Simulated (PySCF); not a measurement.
**C3H10OSi: NMR shifts at several levels of theory, part 1 of 2**

How much do the NMR shifts of C3H10OSi (`C[Si](C)(C)O`) depend on the level of theory, and what does each level cost?

The runs use PySCF 2.14.0, with density-fitted response routines of our own; the level of theory stands in each step. All values are computed, except where a source is named. Atoms count from 0, in the outputs and in this text.

**Measured values to compare with.**

C. Corminboeuf, T. Heine, J. Weber, Chem. Phys. Lett. 357 (2002) 1 reports, for a solution: 29Si shift of Si1 against TMS 14.84 ppm.

How close the calculation comes is told below.

### Step 1. The starting structure

15 atoms, charge 0, multiplicity 1; geometry from: GFN2-xTB.

Bonds of the start (Å): C0–Si1 1.91, Si1–C2 1.90, Si1–C3 1.91, Si1–O4 1.64, C0–H5 1.08, C0–H6 1.09, C0–H7 1.09, C2–H8 1.09, C2–H9 1.09, C2–H10 1.09, C3–H11 1.08, C3–H12 1.09, C3–H13 1.09, O4–H14 0.95.

### Step 2. Optimising the geometry at PBE0-D3(BJ)/def2-SVP

What the job is given:

```
{"job": {"xc": "PBE0", "basis": "def2-SVP", "d3": "d3bj", "grid": 1, "kind": "geom"}, "charge": 0, "multiplicity": 1}
C     -0.323280     1.430220    -1.064760
Si    -0.218640     0.009940     0.204650
C     -0.659340    -1.658820    -0.585210
C      1.532210    -0.016180     0.962210
O     -1.355230     0.189440     1.372740
H      0.398330     1.305280    -1.865290
H     -0.128350     2.395110    -0.603370
H     -1.309350     1.478410    -1.517950
H     -0.675920    -2.450320     0.156900
H      0.060220    -1.936990    -1.348230
H     -1.639400    -1.624200    -1.050200
H      2.280680    -0.301820     0.230740
H      1.817030     0.957950     1.351630
H      1.592460    -0.724880     1.782850
H     -1.380240     0.962830     1.929470
```

Started as:

```sh
$ OMP_NUM_THREADS=1 python probes_run.py task.json out
```

This one command runs all jobs of the session in turn.

The log of the run:

```text
step   0  E = -484.55187291  max force = 0.020330
step   1  E = -484.55515874  max force = 0.006124
step   2  E = -484.55534336  max force = 0.002773
step   3  E = -484.55543430  max force = 0.000861
step   4  E = -484.55544230  max force = 0.000598
step   5  E = -484.55545829  max force = 0.000737
step   6  E = -484.55547071  max force = 0.000807
step   7  E = -484.55548955  max force = 0.000788
step   8  E = -484.55549965  max force = 0.000324
optimisation converged
```

Wall time 48 s (1 thread, shared host).

Relaxation path:

| step | energy from step 0 (eV) | largest force component (eV/Å) |
| --- | --- | --- |
| 0 | 0.0000 | 1.0454 |
| 1 | -0.0894 | 0.3149 |
| 2 | -0.0944 | 0.1426 |
| 3 | -0.0969 | 0.0443 |
| 4 | -0.0971 | 0.0308 |
| 5 | -0.0976 | 0.0379 |
| 6 | -0.0979 | 0.0415 |
| 7 | -0.0984 | 0.0405 |
| 8 | -0.0987 | 0.0167 |

Close pairs (by a distance rule), those that changed most:

| bond | before (Å) | after (Å) | change (Å) |
| --- | --- | --- | --- |
| Si1–O4 | 1.640 | 1.679 | +0.040 |
| Si1–C2 | 1.898 | 1.868 | -0.031 |
| Si1–C3 | 1.908 | 1.878 | -0.029 |
| C0–Si1 | 1.908 | 1.878 | -0.029 |
| C3–H11 | 1.085 | 1.102 | +0.017 |
| C0–H5 | 1.085 | 1.102 | +0.017 |
| C2–H9 | 1.085 | 1.102 | +0.016 |
| C2–H8 | 1.085 | 1.101 | +0.016 |

The final coordinates are the input of the step that follows.

| at the end point | value |
| --- | --- |
| point group (found at 0.08 Å tolerance) | Cs |
| rotational constants (GHz, main isotopes) | 3.341, 3.303, 3.117 |
| dipole moment (D) | 1.37 |

### Step 3. Shielding tensors: PBE0/cc-pVDZ

What the job is given:

```
{"job": {"kind": "nmr", "xc": "PBE0", "basis": "cc-pVDZ", "pop": true}, "charge": 0, "multiplicity": 1}
C     -0.301975     1.380409    -1.088581
Si    -0.217938     0.018423     0.202177
C     -0.681135    -1.632293    -0.538252
C      1.506329    -0.044575     0.944814
O     -1.357300     0.292148     1.405241
H      0.414042     1.199462    -1.906351
H     -0.065666     2.365554    -0.654458
H     -1.310499     1.438938    -1.527464
H     -0.648858    -2.425038     0.225082
H      0.010976    -1.910401    -1.348776
H     -1.700171    -1.603294    -0.953847
H      2.265423    -0.247140     0.172145
H      1.775097     0.907365     1.430941
H      1.573784    -0.840598     1.703147
H     -1.270929     1.117011     1.890361
```

With the program's defaults for keys left out, this is: GIAO PBE0/cc-pVDZ NMR shielding, non-relativistic, gas phase.

The log of the run:

```text
coarse grid: 12168 points
cycle   1  E = -484.6334503587  dE =  2.310e-01  |g| = 8.044e-01  |ddm| = 6.651e+00
cycle   2  E = -484.5238181256  dE =  1.096e-01  |g| = 1.101e+00  |ddm| = 2.793e+00
cycle   3  E = -484.7673911674  dE = -2.436e-01  |g| = 1.318e-01  |ddm| = 1.604e+00
cycle   4  E = -484.7712021354  dE = -3.811e-03  |g| = 2.428e-02  |ddm| = 2.318e-01
cycle   5  E = -484.7713530021  dE = -1.509e-04  |g| = 2.470e-03  |ddm| = 4.516e-02
cycle   6  E = -484.7713542732  dE = -1.271e-06  |g| = 5.323e-04  |ddm| = 6.584e-03
final grid: 110480 points
cycle   7  E = -484.7790377938  dE = -1.320e-05  |g| = 8.259e-03  |ddm| = 4.648e-02
cycle   8  E = -484.7790295723  dE =  8.221e-06  |g| = 1.027e-02  |ddm| = 3.051e-02
cycle   9  E = -484.7790551065  dE = -2.553e-05  |g| = 1.178e-03  |ddm| = 1.671e-02
cycle  10  E = -484.7790553743  dE = -2.678e-07  |g| = 4.200e-05  |ddm| = 1.612e-03
cycle  11  E = -484.7790553747  dE = -4.031e-10  |g| = 2.089e-05  |ddm| = 1.177e-04
converged SCF energy = -484.7790553747

GIAO shielding tensors (ppm)
atom      isotropic    diamagn.    paramagn.     s11        s22        s33       span
  0 C      194.699     247.798     -53.099    187.713    194.557    201.828     14.115
  1 Si     402.691     886.158    -483.467    384.394    394.843    428.836     44.441
  2 C      196.988     246.202     -49.214    190.610    197.355    202.999     12.389
  3 C      194.648     247.799     -53.150    187.766    194.395    201.785     14.019
  4 O      306.374     382.437     -76.063    288.476    304.577    326.069     37.593
  5 H       31.443      31.105       0.337     27.839     28.937     37.552      9.713
  6 H       31.356      30.645       0.711     27.696     28.958     37.414      9.718
  7 H       31.165      30.221       0.944     27.326     28.676     37.494     10.168
  8 H       31.051      29.611       1.440     27.150     28.459     37.546     10.396
  9 H       31.548      30.454       1.095     27.894     29.026     37.726      9.832
 10 H       31.053      29.601       1.452     27.148     28.444     37.568     10.420
 11 H       31.445      31.115       0.330     27.848     28.947     37.540      9.692
 12 H       31.356      30.637       0.720     27.701     28.936     37.432      9.732
 13 H       31.161      30.237       0.924     27.306     28.705     37.474     10.168
 14 H       31.425      32.016      -0.591     23.712     26.605     43.959     20.246
```

Run time: 9.9 s. Hardware: 1 thread, shared host.

Shifts follow as δ = σ(reference) − σ, with reference shieldings (ppm) from runs at the same level and on the same kind of geometry: 1H TMS 31.29, 13C TMS 196.8, 29Si TMS 418.6, 17O H2O 343.3. The references are single molecules in the gas phase, so shifts against H2O, NH3, PH3, H3PO4 or CFCl3 are not on the usual liquid scales and can be off by tens of ppm. Atoms listed in one row are averaged.

| atoms | environment | σ (ppm) | δ (ppm) | measured |
| --- | --- | --- | --- | --- |
| C0, C2, C3 | methyl carbon bonded to Si | 195.4 | 1.3 | – |
| H5, H6, H7, H8, H9 and 4 more | hydrogen on a methyl carbon bonded to Si | 31.29 | 0.00 | – |
| H14 | hydrogen on an oxygen bonded to Si | 31.43 | -0.14 | – |
| Si1 | silicon bonded to 3 C, O | 402.7 | 15.9 | 14.8 |
| O4 | oxygen bonded to Si, H | 306.4 | 37.0 | – |

Sources of the measured values: solution, alcohol/water; C. Corminboeuf, T. Heine, J. Weber, Chem. Phys. Lett. 357 (2002) 1, against TMS.

Charges from the same density, by scheme (e):

| atoms | Mulliken | IAO | Hirshfeld | ESP fit |
| --- | --- | --- | --- | --- |
| C0, C2, C3 | -0.27 | -0.73 | -0.22 | -0.69 |
| Si1 | 0.49 | 1.28 | 0.43 | 1.01 |
| O4 | -0.36 | -0.78 | -0.31 | -0.72 |

Mayer bond orders: C0–Si1 1.02, Si1–C2 1.04, Si1–C3 1.02, Si1–O4 1.20.

### Step 4. Nuclear shieldings: PBE0/cc-pVTZ

The job, as its differences from that of step 3:

```diff
@@ -1,2 +1,2 @@
-{"job": {"kind": "nmr", "xc": "PBE0", "basis": "cc-pVDZ", "pop": true}, "charge": 0, "multiplicity": 1}
+{"job": {"kind": "nmr", "xc": "PBE0", "basis": "cc-pVTZ", "pop": true}, "charge": 0, "multiplicity": 1}
 C     -0.301975     1.380409    -1.088581
```

With the program's defaults for keys left out, this is: GIAO PBE0/cc-pVTZ NMR shielding, non-relativistic, gas phase.

The log of the run:

```text
coarse grid: 12168 points
cycle   1  E = -484.7327541037  dE =  1.742e-01  |g| = 8.515e-01  |ddm| = 7.243e+00
cycle   2  E = -484.5931464091  dE =  1.396e-01  |g| = 1.218e+00  |ddm| = 3.185e+00
cycle   3  E = -484.8741451614  dE = -2.810e-01  |g| = 1.490e-01  |ddm| = 2.069e+00
cycle   4  E = -484.8785930050  dE = -4.448e-03  |g| = 3.178e-02  |ddm| = 2.541e-01
cycle   5  E = -484.8788229371  dE = -2.299e-04  |g| = 3.665e-03  |ddm| = 5.228e-02
cycle   6  E = -484.8788253765  dE = -2.439e-06  |g| = 1.124e-03  |ddm| = 8.990e-03
final grid: 110480 points
cycle   7  E = -484.8726459358  dE = -6.490e-05  |g| = 9.326e-03  |ddm| = 9.005e-02
cycle   8  E = -484.8726334730  dE =  1.246e-05  |g| = 1.216e-02  |ddm| = 3.235e-02
cycle   9  E = -484.8726651230  dE = -3.165e-05  |g| = 1.457e-03  |ddm| = 1.799e-02
cycle  10  E = -484.8726654961  dE = -3.730e-07  |g| = 1.459e-04  |ddm| = 2.159e-03
cycle  11  E = -484.8726655007  dE = -4.572e-09  |g| = 3.259e-05  |ddm| = 3.067e-04
cycle  12  E = -484.8726655010  dE = -2.960e-10  |g| = 7.548e-06  |ddm| = 5.931e-05
converged SCF energy = -484.8726655010

GIAO shielding tensors (ppm)
atom      isotropic    diamagn.    paramagn.     s11        s22        s33       span
  0 C      185.349     246.158     -60.809    177.926    184.956    193.164     15.238
  1 Si     337.730     888.616    -550.886    320.129    327.803    365.258     45.129
  2 C      187.879     242.993     -55.115    181.134    188.193    194.309     13.175
  3 C      185.292     246.170     -60.878    177.958    184.796    193.120     15.162
  4 O      290.164     374.654     -84.490    282.366    283.537    304.588     22.222
  5 H       31.338      30.668       0.670     27.753     28.830     37.430      9.677
  6 H       31.261      30.680       0.581     27.674     28.956     37.154      9.480
  7 H       31.091      30.319       0.772     27.321     28.765     37.185      9.864
  8 H       31.054      29.329       1.725     27.200     28.608     37.356     10.156
  9 H       31.490      29.856       1.634     27.880     28.944     37.645      9.765
 10 H       31.056      29.322       1.734     27.198     28.592     37.378     10.181
 11 H       31.340      30.680       0.661     27.763     28.840     37.419      9.656
 12 H       31.263      30.671       0.592     27.679     28.938     37.172      9.493
 13 H       31.088      30.322       0.766     27.305     28.792     37.168      9.863
 14 H       31.015      31.635      -0.621     23.313     26.107     43.623     20.310
```

It took 36 s on 1 thread, shared host.

This run: δ C0 1.1, Si1 22.3, O4 44.7, H14 0.28, H5 0.07 ppm (means over like atoms).

### Step 5. NMR shieldings: PBE0/aug-cc-pVDZ

The job, as its differences from that of step 4:

```diff
@@ -1,2 +1,2 @@
-{"job": {"kind": "nmr", "xc": "PBE0", "basis": "cc-pVTZ", "pop": true}, "charge": 0, "multiplicity": 1}
+{"job": {"kind": "nmr", "xc": "PBE0", "basis": "aug-cc-pVDZ", "pop": true}, "charge": 0, "multiplicity": 1}
 C     -0.301975     1.380409    -1.088581
```

With the program's defaults for keys left out, this is: GIAO PBE0/aug-cc-pVDZ NMR shielding, non-relativistic, gas phase.

The log of the run:

```text
coarse grid: 12168 points
cycle   1  E = -484.6552784721  dE =  2.149e-01  |g| = 8.020e-01  |ddm| = 8.441e+00
cycle   2  E = -484.5090183290  dE =  1.463e-01  |g| = 1.172e+00  |ddm| = 2.936e+00
cycle   3  E = -484.7886315184  dE = -2.796e-01  |g| = 1.514e-01  |ddm| = 1.765e+00
cycle   4  E = -484.7936014421  dE = -4.970e-03  |g| = 2.717e-02  |ddm| = 3.021e-01
cycle   5  E = -484.7937902987  dE = -1.889e-04  |g| = 4.123e-03  |ddm| = 6.253e-02
cycle   6  E = -484.7937947058  dE = -4.407e-06  |g| = 1.092e-03  |ddm| = 1.373e-02
final grid: 110480 points
cycle   7  E = -484.8015839503  dE = -1.798e-05  |g| = 8.539e-03  |ddm| = 1.334e-01
cycle   8  E = -484.8015736999  dE =  1.025e-05  |g| = 1.095e-02  |ddm| = 3.606e-02
cycle   9  E = -484.8016022808  dE = -2.858e-05  |g| = 1.334e-03  |ddm| = 1.877e-02
cycle  10  E = -484.8016026295  dE = -3.488e-07  |g| = 4.563e-05  |ddm| = 1.933e-03
cycle  11  E = -484.8016026301  dE = -5.710e-10  |g| = 2.455e-05  |ddm| = 2.939e-04
converged SCF energy = -484.8016026301

GIAO shielding tensors (ppm)
atom      isotropic    diamagn.    paramagn.     s11        s22        s33       span
  0 C      193.410     179.184      14.226    186.398    193.036    200.796     14.398
  1 Si     392.521     859.244    -466.724    372.291    382.640    422.631     50.341
  2 C      195.834     177.476      18.358    189.412    196.053    202.038     12.626
  3 C      193.362     179.224      14.139    186.430    192.884    200.773     14.343
  4 O      296.722     391.509     -94.787    286.951    290.062    313.152     26.201
  5 H       31.404      22.159       9.244     27.770     28.894     37.547      9.777
  6 H       31.308      24.953       6.355     27.736     28.951     37.237      9.501
  7 H       31.133      24.882       6.251     27.420     28.773     37.205      9.785
  8 H       31.124      24.229       6.895     27.292     28.637     37.442     10.151
  9 H       31.539      22.606       8.933     27.861     29.018     37.739      9.879
 10 H       31.125      24.294       6.831     27.289     28.623     37.464     10.175
 11 H       31.406      22.191       9.215     27.782     28.900     37.537      9.754
 12 H       31.308      24.925       6.384     27.736     28.934     37.255      9.518
 13 H       31.131      24.838       6.293     27.405     28.800     37.188      9.783
 14 H       31.578      36.683      -5.106     23.851     26.907     43.974     20.123
```

Run time: 21 s. Hardware: 1 thread, shared host.

Key values: δ C0 0.9, Si1 24.2, O4 39.2, H5 0.12, H14 -0.18 ppm (means over like atoms).

(Continued in part 2 of 2.)
